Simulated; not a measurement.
# SiO2: one candidate of a structure search, part 2 of 4

Where does this trial cell of SiO2 go when cell and atoms are let free?

DFT PBE+D3(BJ), scalar-relativistic, plane waves, PAW. Earlier steps stand in the parts before.

## 4. Coarse relaxation

Input file input.yaml:

```yaml
crystal:
  lattice:
    - [2.66960001, 0.0, 0.0]
    - [-1.33480001, 2.31194143, 0.0]
    - [0.0, 0.0, 6.03090799]
  atoms:
    - { symbol: Si, position: [0.0, 0.0, 0.5] }
    - { symbol: O, position: [0.0, 0.0, 0.21638533], spin: 1.0 }
    - { symbol: O, position: [0.0, 0.0, 0.78361467], spin: 1.0 }
basis:
  ecutwfc: 420
kpoints:
  mp_grid: { grid: [6, 6, 4] }
hamiltonian:
  xc: pbe
  dispersion: d3bj
scf:
  occupations: { method: gaussian, width: 0.1 }
  lower_state_search: "off"
output:
  forces: true
  stress: true
  eigenvalues: true
  populations: true
magnetization:
  spin_polarized: true
relax:
  adjacent_minimum: "off"
  f_tol: 0.04
  max_steps: 70
  cell: { stress_tol: 0.4 }
```

Command:

```bash
dft run input.yaml --threads 1 --pin off --max-ram 2560MiB --backend cpu --events-out ev --progress --plain --runs-dir out
```

Output:

```text
Warning: RAYON_NUM_THREADS=1 ignored (pool sized by the plan → 1); use --threads N
Engine: dft, x86_64-unknown-linux-gnu
Pseudopotentials: kind: paw
Pseudopotential: Si, paw, valence charge 4, recommended cutoff 420 eV (normal), Si.paw
Pseudopotential: O, paw, valence charge 6, recommended cutoff 420 eV (normal), O.paw
Functional definition: PBE
  parameter kappa = 0.804
  parameter beta = 0.06672455060314922
  exchange = pbe_x(kappa = kappa, mu = beta*pi^2/3)
  correlation = pbe_c(beta = beta)
Crystal: 3 atoms, lattice volume = 37.223 Å³
Basis set: ecut = 420 eV, 747 PW (Γ), exchange–correlation on 36×36×90 points (8 copies of the dense FFT grid, shifted against one another)
Bands: 13, of which v1, the nominal top of the filled ones, is band 8 counted from 1 (7 counted from 0)
Symmetry: 24 space group operations
Space group: P6/mmm (ITA 191), of the structure as read, at distance tolerance 3.3e-5 Å
Magnetic group: BNS 191.233 (UNI 1463), of the structure as read, at distance tolerance 3.3e-5 Å
k-points: 21 of 144
Non-local potential: Si, projectors of the file, l = 0: 2, l = 1: 2, l = 2: 2
Non-local potential: O, projectors of the file, l = 0: 2, l = 1: 2, l = 2: 1
PAW form: soft (Blöchl's): semilocal exchange-correlation on the pseudo side does not see the compensation charge
PAW one-centre angular grid: Si, 110 points (default); XC on 64 Gauss nodes
PAW one-centre angular grid: O, 110 points (default); XC on 64 Gauss nodes
Initial density: superposition of atomic densities (chi_scale 0.1, normalization cell, long waves kept (reshape's long-wave potential 0.90 eV rms))
Starting moments: Σ|m| = 2 μB on 2 of 3 sites
Initial wavefunctions: pseudopotential atomic-orbital guess
Functional: x = pbe(κ = 0.804, μ = 0.2195149727645171), c = pbe(β = 0.06672455060314922)
SCF iter   1: F=—  HF=-1766.350898 eV  |F-HF|=—  |Δ(HF+E_count)|=         —  Δρ=3.34e-2 (↑2.47e-2 ↓3.34e-2)  dr2=1.72e0  dr2_m=8.68e-2  M=1.889 μB ∫|m|=1.924 μB  β_m=1.00  ethr=3.10e-3  ⟨swp⟩=6.2  Hψ=3780  notcnv=0
preconditioner: auto → none  [metal: Δε(μ)=0.043 eV  Ē_g=13.532 eV  σ=0.100 eV  W_gap=0.24  n_scr=4 (ndim 8)  ℏωp=24.3 eV  f_vac=0.021  D(μ)=0.99/eV (n_scr^D=4)  sad-step TF]
SCF iter   2: F=—  HF=-1766.267083 eV  |F-HF|=—  |Δ(HF+E_count)|=   8.38e-2  Δρ=1.81e-2 (↑1.73e-2 ↓1.81e-2)  dr2=8.71e-1  dr2_m=3.24e-3  M=1.889 μB ∫|m|=1.940 μB  β_m=1.00  ethr=3.10e-3  ⟨swp⟩=2.0  Hψ=1044  notcnv=0  defer=22
SCF iter   3: F=—  HF=-1766.087332 eV  |F-HF|=—  |Δ(HF+E_count)|=   1.80e-1  Δρ=5.84e-3 (↑5.20e-3 ↓5.84e-3)  dr2=7.18e-2  dr2_m=7.54e-4  M=1.889 μB ∫|m|=1.939 μB  β_m=0.30  ethr=3.10e-3  ⟨swp⟩=2.2  Hψ=919  notcnv=0  defer=22
SCF iter   4: F=—  HF=-1766.076637 eV  |F-HF|=—  |Δ(HF+E_count)|=   1.07e-2  Δρ=2.81e-3 (↑2.22e-3 ↓2.81e-3)  dr2=4.34e-3  dr2_m=8.33e-4  M=1.889 μB ∫|m|=1.936 μB  β_m=0.30  ethr=4.49e-4  ⟨swp⟩=2.5  Hψ=1211  notcnv=0  defer=23
SCF iter   5: F=—  HF=-1766.082499 eV  |F-HF|=—  |Δ(HF+E_count)|=   5.86e-3  Δρ=1.72e-3 (↑1.72e-3 ↓1.31e-3)  dr2=5.31e-4  dr2_m=4.99e-4  M=1.889 μB ∫|m|=1.936 μB  β_m=0.30  ethr=2.71e-5  ⟨swp⟩=2.5  Hψ=874  notcnv=0  defer=23
SCF iter   6: F=—  HF=-1766.085424 eV  |F-HF|=—  |Δ(HF+E_count)|=   2.93e-3  Δρ=1.04e-3 (↑1.04e-3 ↓8.99e-4)  dr2=7.10e-5  dr2_m=2.85e-4  M=1.889 μB ∫|m|=1.936 μB  β_m=0.30  ethr=3.32e-6  ⟨swp⟩=2.3  Hψ=795  notcnv=0  defer=23
SCF iter   7: F=—  HF=-1766.086875 eV  |F-HF|=—  |Δ(HF+E_count)|=   1.45e-3  Δρ=7.16e-4 (↑7.16e-4 ↓7.03e-4)  dr2=3.63e-6  dr2_m=1.70e-4  M=1.889 μB ∫|m|=1.936 μB  β_m=0.30  ethr=4.44e-7  ⟨swp⟩=2.0  Hψ=809  notcnv=0  defer=23
SCF iter   8: F=—  HF=-1766.087612 eV  |F-HF|=—  |Δ(HF+E_count)|=   7.37e-4  Δρ=5.53e-4 (↑5.42e-4 ↓5.53e-4)  dr2=8.69e-7  dr2_m=1.02e-4  M=1.889 μB ∫|m|=1.936 μB  β_m=0.30  ethr=2.27e-8  ⟨swp⟩=2.7  Hψ=946  notcnv=0  defer=23
Mixer restart at iter 8: flushing history
spin-set hold released at iteration 8 (site moments contracting): the magnetisation degrees of freedom join the quasi-Newton model from the next iteration; the mixer history was flushed
SCF iter   9: F=—  HF=-1766.087992 eV  |F-HF|=—  |Δ(HF+E_count)|=   3.80e-4  Δρ=4.33e-4 (↑4.22e-4 ↓4.33e-4)  dr2=4.92e-7  dr2_m=6.22e-5  M=1.889 μB ∫|m|=1.936 μB  β_m=0.65  ethr=5.43e-9  ⟨swp⟩=3.3  Hψ=1057  notcnv=0  defer=23
SCF iter  10: F=—  HF=-1766.088407 eV  |F-HF|=—  |Δ(HF+E_count)|=   4.15e-4  Δρ=8.30e-5 (↑6.30e-5 ↓8.30e-5)  dr2=5.05e-7  dr2_m=1.79e-6  M=1.889 μB ∫|m|=1.935 μB  β_m=0.82  ethr=3.07e-9  ⟨swp⟩=4.2  Hψ=1338  notcnv=0  defer=23
SCF iter  11: F=—  HF=-1766.088249 eV  |F-HF|=—  |Δ(HF+E_count)|=   1.57e-4  Δρ=6.56e-5 (↑6.56e-5 ↓4.31e-5)  dr2=8.75e-6  dr2_m=6.84e-8  M=1.889 μB ∫|m|=1.935 μB  β_m=0.82  ethr=3.07e-9  ⟨swp⟩=2.9  Hψ=1002  notcnv=0  defer=23
SCF iter  12: F=—  HF=-1766.088248 eV  |F-HF|=—  |Δ(HF+E_count)|=   1.07e-6  Δρ=4.21e-5 (↑1.41e-5 ↓4.21e-5)  dr2=2.38e-6  dr2_m=7.57e-8  M=1.889 μB ∫|m|=1.935 μB  β_m=0.64  ethr=3.07e-9  ⟨swp⟩=2.8  Hψ=944  notcnv=0  defer=23
SCF iter  13: F=—  HF=-1766.088248 eV  |F-HF|=—  |Δ(HF+E_count)|=   3.23e-7  Δρ=1.36e-5 (↑2.65e-6 ↓1.36e-5)  dr2=1.98e-7  dr2_m=1.06e-8  M=1.889 μB ∫|m|=1.935 μB  β_m=0.78  ethr=3.07e-9  ⟨swp⟩=2.1  Hψ=676  notcnv=0  defer=23
SCF iter  14: F=-1766.088248 eV  HF=-1766.088248 eV  |F-HF|=4.61e-9  |Δ(HF+E_count)|=   2.62e-8  Δρ=2.24e-6 (↑6.11e-7 ↓2.24e-6)  dr2=5.25e-9  dr2_m=4.72e-10  M=1.889 μB ∫|m|=1.935 μB  ethr=6.25e-10  ⟨swp⟩=6.1  Hψ=1972  notcnv=0
SCF 1 converged in 14 iterations: F = -1766.088248 eV  dr2 = 5.25e-9
relax step   1: F+E_penalty+E_count = -1766.08824788 eV  Δ(F+E_penalty+E_count) = +0.000e0 eV  max|allowed force component| = 2.568e0 eV/Å  Δτ_max = 0.0000 Å  P = -5.382 GPa  Ω = 37.223 Å³  (14 SCF iters, dr2 threshold 1.00e-7 eV, accepted)
[... from here on, the SCF cycles and remarks between the steps are left out ...]
relax step   2: F+E_penalty+E_count = -1766.54866999 eV  Δ(F+E_penalty+E_count) = -4.604e-1 eV  max|allowed force component| = 4.587e0 eV/Å  Δτ_max = 0.0970 Å  P = -8.140 GPa  Ω = 41.650 Å³  energy of the carried Pulay correction = -1.691e-2 eV  (20 SCF iters, dr2 threshold 3.00e-7 eV, accepted)
relax step   3: F+E_penalty+E_count = -1767.34971745 eV  Δ(F+E_penalty+E_count) = -8.010e-1 eV  max|allowed force component| = 3.088e0 eV/Å  Δτ_max = 0.0408 Å  P = -6.611 GPa  Ω = 45.066 Å³  energy of the carried Pulay correction = -2.873e-2 eV  (10 SCF iters, dr2 threshold 3.00e-7 eV, accepted)
relax step   4: F+E_penalty+E_count = -1767.68100694 eV  Δ(F+E_penalty+E_count) = -3.313e-1 eV  max|allowed force component| = 2.594e0 eV/Å  Δτ_max = 0.0577 Å  P = +10.917 GPa  Ω = 47.173 Å³  energy of the carried Pulay correction = -3.555e-2 eV  (10 SCF iters, dr2 threshold 3.00e-7 eV, accepted)
relax step   5: F+E_penalty+E_count = -1767.78875657 eV  Δ(F+E_penalty+E_count) = -1.077e-1 eV  max|allowed force component| = 1.858e-1 eV/Å  Δτ_max = 0.0626 Å  P = -3.001 GPa  Ω = 48.809 Å³  energy of the carried Pulay correction = -4.061e-2 eV  (10 SCF iters, dr2 threshold 3.00e-7 eV, accepted)
relax step   6: F+E_penalty+E_count = -1767.80513813 eV  Δ(F+E_penalty+E_count) = -1.638e-2 eV  max|allowed force component| = 1.865e-1 eV/Å  Δτ_max = 0.0137 Å  P = -0.075 GPa  Ω = 47.101 Å³  energy of the carried Pulay correction = -3.532e-2 eV  (9 SCF iters, dr2 threshold 3.00e-7 eV, accepted)
relax step   7: F+E_penalty+E_count = -1767.80621556 eV  Δ(F+E_penalty+E_count) = -1.077e-3 eV  max|allowed force component| = 1.342e-2 eV/Å  Δτ_max = 0.0000 Å  P = -0.095 GPa  Ω = 47.304 Å³  energy of the carried Pulay correction = -3.596e-2 eV  (8 SCF iters, dr2 threshold 3.00e-7 eV, accepted)
relax step   8: F+E_penalty+E_count = -1768.04586245 eV  Δ(F+E_penalty+E_count) = -2.396e-1 eV  max|allowed force component| = 3.487e-2 eV/Å  Δτ_max = 0.0000 Å  P = +5.512 GPa  Ω = 47.304 Å³  stress off target by 7.44e0 GPa  SCF on the basis re-selected at this cell (its energy is not comparable with the rows above)  (7 SCF iters)
relax step   9: F+E_penalty+E_count = -1768.11757540 eV  Δ(F+E_penalty+E_count) = -7.171e-2 eV  max|allowed force component| = 8.599e-2 eV/Å  Δτ_max = 0.0161 Å  P = +2.997 GPa  Ω = 50.098 Å³  energy of the carried Pulay correction = -1.142e-2 eV  (9 SCF iters, dr2 threshold 3.00e-7 eV, accepted)
relax step  10: F+E_penalty+E_count = -1768.16790605 eV  Δ(F+E_penalty+E_count) = -5.033e-2 eV  max|allowed force component| = 4.606e-2 eV/Å  Δτ_max = 0.0285 Å  P = +1.241 GPa  Ω = 54.983 Å³  energy of the carried Pulay correction = -4.338e-2 eV  (9 SCF iters, dr2 threshold 3.00e-7 eV, accepted)
relax step  11: F+E_penalty+E_count = -1768.16013998 eV  Δ(F+E_penalty+E_count) = +7.766e-3 eV  max|allowed force component| = 3.519e-2 eV/Å  Δτ_max = 0.0066 Å  P = -0.353 GPa  Ω = 57.924 Å³  energy of the carried Pulay correction = -6.277e-2 eV  (9 SCF iters, dr2 threshold 3.00e-7 eV, accepted)
relax step  12: F+E_penalty+E_count = -1768.16604400 eV  Δ(F+E_penalty+E_count) = -5.904e-3 eV  max|allowed force component| = 5.691e-2 eV/Å  Δτ_max = 0.0083 Å  P = +0.047 GPa  Ω = 57.211 Å³  energy of the carried Pulay correction = -5.837e-2 eV  (9 SCF iters, dr2 threshold 3.00e-7 eV, accepted)
relax step  13: F+E_penalty+E_count = -1768.16882982 eV  Δ(F+E_penalty+E_count) = -2.786e-3 eV  max|allowed force component| = 4.395e-2 eV/Å  Δτ_max = 0.0094 Å  P = +0.156 GPa  Ω = 56.856 Å³  energy of the carried Pulay correction = -5.624e-2 eV  (8 SCF iters, dr2 threshold 2.02e-7 eV, accepted)
relax step  14: F+E_penalty+E_count = -1768.16877645 eV  Δ(F+E_penalty+E_count) = +5.337e-5 eV  max|allowed force component| = 2.994e-3 eV/Å  Δτ_max = 0.0052 Å  P = +0.003 GPa  Ω = 56.882 Å³  energy of the carried Pulay correction = -5.650e-2 eV  (8 SCF iters, dr2 threshold 1.21e-7 eV, accepted)
relax step  15: F+E_penalty+E_count = -1768.26121528 eV  Δ(F+E_penalty+E_count) = -9.244e-2 eV  max|allowed force component| = 1.111e-2 eV/Å  Δτ_max = 0.0000 Å  P = +1.573 GPa  Ω = 56.882 Å³  stress off target by 2.06e0 GPa  SCF on the basis re-selected at this cell (its energy is not comparable with the rows above)  (7 SCF iters)
relax step  16: F+E_penalty+E_count = -1768.27985034 eV  Δ(F+E_penalty+E_count) = -1.864e-2 eV  max|allowed force component| = 6.433e-2 eV/Å  Δτ_max = 0.0016 Å  P = +0.861 GPa  Ω = 59.656 Å³  energy of the carried Pulay correction = -9.360e-3 eV  (9 SCF iters, dr2 threshold 3.00e-7 eV, accepted)
relax step  17: F+E_penalty+E_count = -1768.27375022 eV  Δ(F+E_penalty+E_count) = +6.100e-3 eV  max|allowed force component| = 1.637e-2 eV/Å  Δτ_max = 0.0227 Å  P = -0.007 GPa  Ω = 65.180 Å³  energy of the carried Pulay correction = -3.878e-2 eV  (9 SCF iters, dr2 threshold 3.00e-7 eV, accepted)
relax step  18: F+E_penalty+E_count = -1768.32315546 eV  Δ(F+E_penalty+E_count) = -4.941e-2 eV  max|allowed force component| = 1.261e-2 eV/Å  Δτ_max = 0.0000 Å  P = +0.550 GPa  Ω = 65.180 Å³  stress off target by 8.12e-1 GPa  SCF on the basis re-selected at this cell (its energy is not comparable with the rows above)  (6 SCF iters)
relax step  19: F+E_penalty+E_count = -1768.32547903 eV  Δ(F+E_penalty+E_count) = -2.324e-3 eV  max|allowed force component| = 8.508e-3 eV/Å  Δτ_max = 0.0087 Å  P = +0.363 GPa  Ω = 68.789 Å³  energy of the carried Pulay correction = -1.082e-2 eV  (9 SCF iters, dr2 threshold 3.00e-7 eV, accepted)
relax step  20: F+E_penalty+E_count = -1768.30497469 eV  Δ(F+E_penalty+E_count) = +2.050e-2 eV  max|allowed force component| = 8.231e-3 eV/Å  Δτ_max = 0.0144 Å  P = -0.165 GPa  Ω = 74.427 Å³  energy of the carried Pulay correction = -3.750e-2 eV  (9 SCF iters, dr2 threshold 3.00e-7 eV, accepted)
relax step  21: F+E_penalty+E_count = -1768.31593841 eV  Δ(F+E_penalty+E_count) = -1.096e-2 eV  max|allowed force component| = 4.426e-3 eV/Å  Δτ_max = 0.0066 Å  P = +0.133 GPa  Ω = 72.393 Å³  energy of the carried Pulay correction = -2.687e-2 eV  (9 SCF iters, accepted)
relax step  22: F+E_penalty+E_count = -1768.34807951 eV  Δ(F+E_penalty+E_count) = -3.214e-2 eV  max|allowed force component| = 5.400e-4 eV/Å  Δτ_max = 0.0000 Å  P = +0.310 GPa  Ω = 72.393 Å³  stress off target by 4.69e-1 GPa  SCF on the basis re-selected at this cell (its energy is not comparable with the rows above)  (6 SCF iters)
relax step  23: F+E_penalty+E_count = -1768.34787971 eV  Δ(F+E_penalty+E_count) = +1.998e-4 eV  max|allowed force component| = 1.411e-2 eV/Å  Δτ_max = 0.0041 Å  P = +0.278 GPa  Ω = 74.300 Å³  energy of the carried Pulay correction = -4.731e-3 eV  (8 SCF iters, dr2 threshold 3.00e-7 eV, accepted)
relax step  24: F+E_penalty+E_count = -1768.33424170 eV  Δ(F+E_penalty+E_count) = +1.364e-2 eV  max|allowed force component| = 2.045e-2 eV/Å  Δτ_max = 0.0098 Å  P = +0.099 GPa  Ω = 80.010 Å³  energy of the carried Pulay correction = -2.562e-2 eV  (9 SCF iters, accepted)
relax step  25: F+E_penalty+E_count = -1768.36452071 eV  Δ(F+E_penalty+E_count) = -3.028e-2 eV  max|allowed force component| = 2.493e-2 eV/Å  Δτ_max = 0.0000 Å  P = +0.243 GPa  Ω = 80.010 Å³  stress off target by 3.16e-1 GPa  SCF on the basis re-selected at this cell (its energy is not comparable with the rows above)  (6 SCF iters)
basis re-selected at this cell: Δ(F+E_penalty+E_count) = -3.028e-2 eV, ΔP = +0.144 GPa vs the last step (what re-selecting the basis moved, of the pressure what is left beyond the Pulay correction that the steps carried, after the strain that the cell walked since its last selection, with what the two solves' SCF thresholds leave and, on support functions, any second-order correction that the steps lacked; it is no measure of the basis error at this ecutwfc). The dense FFT grid was sized anew with the basis: this SCF ran on 27×27×45 points, the steps before it on 25×25×45, so part of this shift can come from that change (see relax.cell in the input reference). This SCF's stress stands 3.16e-1 GPa from its target on what of the cell is left free (relax.cell.stress_tol is 4.00e-1 GPa) and its largest allowed force component is 2.49e-2 eV/Å (relax.f_tol is 4.00e-2 eV/Å): within both
SCF converged after 6 iterations
Magnetization: 0.0000 μB (8.0000 up, 8.0000 down)
Absolute magnetization: 0.0000 μB (∫|ρ↑−ρ↓|, with the PAW one-centre terms)
Spin contamination: 0.0000 ħ² per cell (⟨S²⟩ above its minimum at these occupations)
Per-site moments (μB) at R_I (Å): [(-3.5550029967810303e-9, 0.6283876585152774), (2.643791594104606e-8, 0.6283876585152777), (2.643791596024429e-8, 0.6283876585152774)]
Free energy (F): -1768.364521 eV
Harris-Foulkes:  -1768.364521 eV  (|F-HF|=9.71e-10)
Internal energy: -1768.364521 eV  (E = F + TS)
E sigma→0 (E₀):  -1768.364521 eV
Fermi energy:    -2.606805 eV
--- Per-component energies (eV) ---
  E_band       = -137.469930
  E_kinetic    = 385.517917
  E_local      = -1213.431046  (includes V_loc(G=0)·N_el)
  E_nonlocal   = 122.648727
  E_hartree    = 435.688805
  E_xc         = -200.134333
  E_vxc        = -231.119173  (∫ρ·V_xc dr)
  E_paw        = -827.711174  (= ΣΔE_a)
  E_vpaw       = -72.468531  (= ΣTr[D̂ρ^β])
  E_aug_tail   = 0.004709  (compensation charges beyond the density's cutoff)
  E_ewald      = -470.679546
  E_disp       = -0.268580  (pairwise vdW)
  E_smearing   = -0.000000  (= −TS)
  E_closure    = 0.000000  (closes the sum)
  Σ components = -1768.364521   (vs F -1768.364521, Δ=0.00e0)
--- Forces (eV/Å), atoms counted from 1 ---
  atom   1  Si     0.00000000     0.00000000     0.00000000
  atom   2  O      0.00000000     0.00000000    -0.02492959
  atom   3  O      0.00000000    -0.00000000     0.02492959
  max |Σ_I F_I| component: 2.89e-19 eV/Å
--- Stress (GPa, compression-positive) ---
        0.315786      -0.000000      -0.000000
       -0.000000       0.315786      -0.000000
       -0.000000      -0.000000       0.097629
  P = ⅓ Tr σ = 0.2431 GPa (2.431 kbar)
--- Band table (eV; the first three rows and the last of 42) ---
  k-point 0 ↑: bands = ["-20.2742", "-19.5688", "-7.4100", "-4.7573", "-4.2709", "-4.2709", "-3.4663", "-3.4663", "-1.7516", "4.6482", "4.6482", "6.4705", "6.8245"]
  k-point 1 ↑: bands = ["-20.2577", "-19.5898", "-7.2662", "-5.0364", "-4.2499", "-4.2499", "-3.4954", "-3.4954", "-1.5694", "4.6791", "4.6791", "5.4773", "8.0729"]
  k-point 2 ↑: bands = ["-20.2400", "-19.6118", "-7.0890", "-5.3320", "-4.2271", "-4.2271", "-3.5265", "-3.5265", "-1.4012", "4.7103", "4.7103", "5.0320", "8.1143"]
  k-point 20 ↓: bands = ["-20.1646", "-19.5633", "-6.6262", "-5.2349", "-5.0078", "-5.0078", "-3.8853", "-3.8853", "1.1965", "1.9445", "1.9445", "8.9277", "8.9277"]
--- Relaxed structure (20 steps of the walk, 20 accepted, 5 SCFs on fresh bases) ---
  F+E_penalty+E_count = -1768.36452071 eV   max|allowed force component| = 2.493e-2 eV/Å   (the final SCF, on the basis selected at the relaxed cell)
  cell:  # Å, volume = 80.0101 Å³
    - [3.894462960590265, 4.211247319999177e-9, 0.0]
    - [-1.9472314839421798, 3.3727038558631, 0.0]
    - [0.0, 0.0, 6.091427029083622]
  atoms:
    - { symbol: Si, position: [-1.225649240064632e-35, -3.9669984870713737e-35, 0.5] }
    - { symbol: O, position: [2.1989126950786364e-34, 2.0702737779169033e-35, 0.24991672503507473] }
    - { symbol: O, position: [-2.0763477710721736e-34, 1.8967247091544704e-35, 0.7500832749649252] }
--- Löwdin populations: 3 sites ---
  site symbol       q [e]    m [muB]
     0     Si      2.5973    -0.0000
     1      O      6.5886     0.0000
     2      O      6.5886     0.0000
  spilling = 0.014099 (of n_electrons = 16.000000)
```

Wall time 30 s (1 thread of Intel Xeon 6975P-C (Granite Rapids), shared host); peak memory 0.38 GiB.

Relaxation path:

| step | energy from step 1 (eV/cell) | largest force component (eV/Å) | pressure (GPa) | volume (Å³) |
| --- | --- | --- | --- | --- |
| 1 | 0.0000 | 2.5683 | -5.38 | 37.22 |
| 2 | -0.4604 | 4.5870 | -8.14 | 41.65 |
| 3 | -1.2615 | 3.0878 | -6.61 | 45.07 |
| 4 | -1.5928 | 2.5940 | 10.92 | 47.17 |
| 5 | -1.7005 | 0.1858 | -3.00 | 48.81 |
| 6 | -1.7169 | 0.1865 | -0.07 | 47.10 |
| 7 | -1.7180 | 0.0134 | -0.09 | 47.30 |
| 8 | -1.9576 | 0.0349 | 5.51 | 47.30 |
| 9 | -2.0293 | 0.0860 | 3.00 | 50.10 |
| 10 | -2.0797 | 0.0461 | 1.24 | 54.98 |
| 11 | -2.0719 | 0.0352 | -0.35 | 57.92 |
| 12 | -2.0778 | 0.0569 | 0.05 | 57.21 |
| 13 | -2.0806 | 0.0439 | 0.16 | 56.86 |
| 14 | -2.0805 | 0.0030 | 0.00 | 56.88 |
| 15 | -2.1730 | 0.0111 | 1.57 | 56.88 |
| 16 | -2.1916 | 0.0643 | 0.86 | 59.66 |
| 17 | -2.1855 | 0.0164 | -0.01 | 65.18 |
| 18 | -2.2349 | 0.0126 | 0.55 | 65.18 |
| 19 | -2.2372 | 0.0085 | 0.36 | 68.79 |
| 20 | -2.2167 | 0.0082 | -0.17 | 74.43 |
| 21 | -2.2277 | 0.0044 | 0.13 | 72.39 |
| 22 | -2.2598 | 0.0005 | 0.31 | 72.39 |
| 23 | -2.2596 | 0.0141 | 0.28 | 74.30 |
| 24 | -2.2460 | 0.0205 | 0.10 | 80.01 |
| 25 | -2.2763 | 0.0249 | 0.24 | 80.01 |

Step 1 is the start. Steps 8, 15, 18, 22, 25 each repeat the geometry before them on a plane-wave basis chosen anew, so the energy can jump there without any move. The walk judges its steps with a correction for the finite basis (Pulay term) that this column leaves out, so accepted steps can climb here and lower ones be refused.

|  | before | after | change |
| --- | --- | --- | --- |
| a (Å) | 2.670 | 3.894 | +45.9 % |
| b (Å) | 2.670 | 3.894 | +45.9 % |
| c (Å) | 6.031 | 6.091 | +1.0 % |
| volume (Å³/atom) | 12.41 | 26.67 | +115.0 % |
| shortest distance (Å) | 1.710 | 1.523 | -10.9 % |
| space group (0.01 Å) | P6/mmm | P6/mmm | same |

Forces and stress were held to the start's 24 operations: a distortion of lower symmetry was not tested.

Site by site:

| atom | Löwdin electrons |
| --- | --- |
| Si1 | 2.60 |
| O2 | 6.59 |
| O3 | 6.59 |

The Löwdin counts miss 0.23 of the 16 electrons, which the atomic orbitals do not span, so they are no charges.

[end of part 2 of 4]
